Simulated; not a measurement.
# AgPdO2 (Pmmm): test of the smearing width

Wanted for AgPdO2 (Pmmm): a test of the smearing width.

Program: an electronic-structure code through its Python package. Level of theory: DFT PBEsol, plane waves, PAW. These are calculated values, not measurements.

### 1 The system

Symmetry: Pmmm, No. 47, orthorhombic system. Conventional cell: a = 3.005 Å, b = 3.347 Å, c = 5.423 Å, α = 90.00°, β = 90.00°, γ = 90.00°. Ag (site symmetry mmm) is surrounded by 4 O at 2.17 Å. Pd (site symmetry mmm) has 4 O at 2.01 Å as nearest neighbours. O (site symmetry mm2) has 2 Pd at 2.01 Å and 2 Ag at 2.17 Å as nearest neighbours.

The script holds or builds the structure itself.

### 2 The code

run_smear.py

```python
import csv

import dft as az

SETTINGS = {
    'xc': 'pbesol',
    'cutoff_ev': 510,
    'k_spacing': 0.32,
}

lattice = az.Lattice.of(
    (3.00450974, 0.0, 0.0),
    (0.0, 3.34717092, 0.0),
    (0.0, 0.0, 5.42314049),
)
sites = [
    ('Ag', (0.5, 0.5, 0.5)),
    ('Pd', (0.0, 0.0, 0.0)),
    ('O', (0.5, 0.0, 0.24604253)),
    ('O', (0.5, 0.0, 0.75395747)),
]
cell = az.Crystal(lattice=lattice)
for symbol, position in sites:
    cell = cell.atom(symbol, position)

base = (
    cell.calculation()
    .functional(SETTINGS['xc'])
    .basis(SETTINGS['cutoff_ev'])
    .kpoints(spacing=SETTINGS['k_spacing'])
)

rows = []
for value in [0.5, 0.3, 0.2, 0.1]:
    r = base.occupations('gaussian', width=value).run().report
    rows.append((value, r['free_energy_ev'] / len(r['lattice']['sites']), r['n_iterations'], r['n_kpoints']))

with open('smear.csv', 'w', newline='') as handle:
    writer = csv.writer(handle)
    writer.writerow(['width (eV)', 'F/atom (eV)', 'iterations', 'k-points'])
    writer.writerows([round(v, 5) if isinstance(v, float) else v for v in row] for row in rows)

for row in rows[:-1]:
    shift = 1000 * (row[1] - rows[-1][1])
    print(f'{row[0]}: {shift:+.2f} meV/atom' + ('  (within 1 meV)' if abs(shift) < 1 else ''))
```

### 3 The calls as engine input

The engine receives this input (first run):

```yaml
crystal:
  lattice:
    - [3.00450974, 0.0, 0.0]
    - [0.0, 3.34717092, 0.0]
    - [0.0, 0.0, 5.42314049]
  atoms:
    - { symbol: Ag, position: [0.5, 0.5, 0.5] }
    - { symbol: Pd, position: [0.0, 0.0, 0.0] }
    - { symbol: O, position: [0.5, 0.0, 0.24604253] }
    - { symbol: O, position: [0.5, 0.0, 0.75395747] }
basis:
  ecutwfc: 510.0
kpoints:
  mp_grid:
    kspacing: 0.32
hamiltonian:
  xc: pbesol
scf:
  occupations:
    method: gaussian
    width: 0.5
```

### 4 Running it

Launch:

```console
python run_smear.py
```

Output:

```text
0.5: -22.77 meV/atom
0.3: -7.02 meV/atom
0.2: -2.30 meV/atom
```

Run time: 18 s. Hardware: 1 thread of Arm Neoverse V1, shared host; peak memory 0.42 GiB.

It wrote smear.csv:

```csv
width (eV),F/atom (eV),iterations,k-points
0.5,-3886.7258,7,48
0.3,-3886.71005,7,48
0.2,-3886.70533,7,48
0.1,-3886.70303,7,48
```

### 5 Inputs of later runs

The engine's inputs for the other runs:

Run 2, against run 1:

```diff
@@ -21 +21 @@
-    width: 0.5
+    width: 0.3
```

Run 3, against run 1:

```diff
@@ -21 +21 @@
-    width: 0.5
+    width: 0.2
```

Run 4, against run 1:

```diff
@@ -21 +21 @@
-    width: 0.5
+    width: 0.1
```

### 6 Run by run

One row for each of the 4 runs:

| run | width (eV) | energy from run 4 (meV/atom) | the same at zero width (meV/atom) | SCF cycles | CPU time (s) |
| --- | --- | --- | --- | --- | --- |
| 1 | 0.5 | -22.77 | 1.00 | 7 | 4.3 |
| 2 | 0.3 | -7.02 | 1.20 | 7 | 4.1 |
| 3 | 0.2 | -2.30 | 0.59 | 7 | 4.6 |
| 4 | 0.1 | 0.00 | 0.00 | 7 | 4.2 |

Energies are free energies F = E - TS of the smeared occupations. 

### 7 What came out

| quantity | value |
| --- | --- |
| runs compared | 4 |
| last run but one, from the last | -2.30 meV/atom |
| within 5 meV/atom of the last run from | 0.2 |

What this shows: Going from 0.1 to 0.5 eV changes F by -22.8 meV an atom. With this scheme F falls roughly as the square of the width; the report's estimate for zero width (energy_sigma0_ev) moves by only +1.0 meV. What to keep in mind:
- The cell holds an odd number of electrons and is run without spin, so a magnetic state may lie lower.
- The free energy holds a sizeable smearing term, which stands for no physical temperature.
- The narrowest width needs the finest mesh, so the last row is no converged reference.
- This cell is a computed structure, which may not be the phase found in nature.
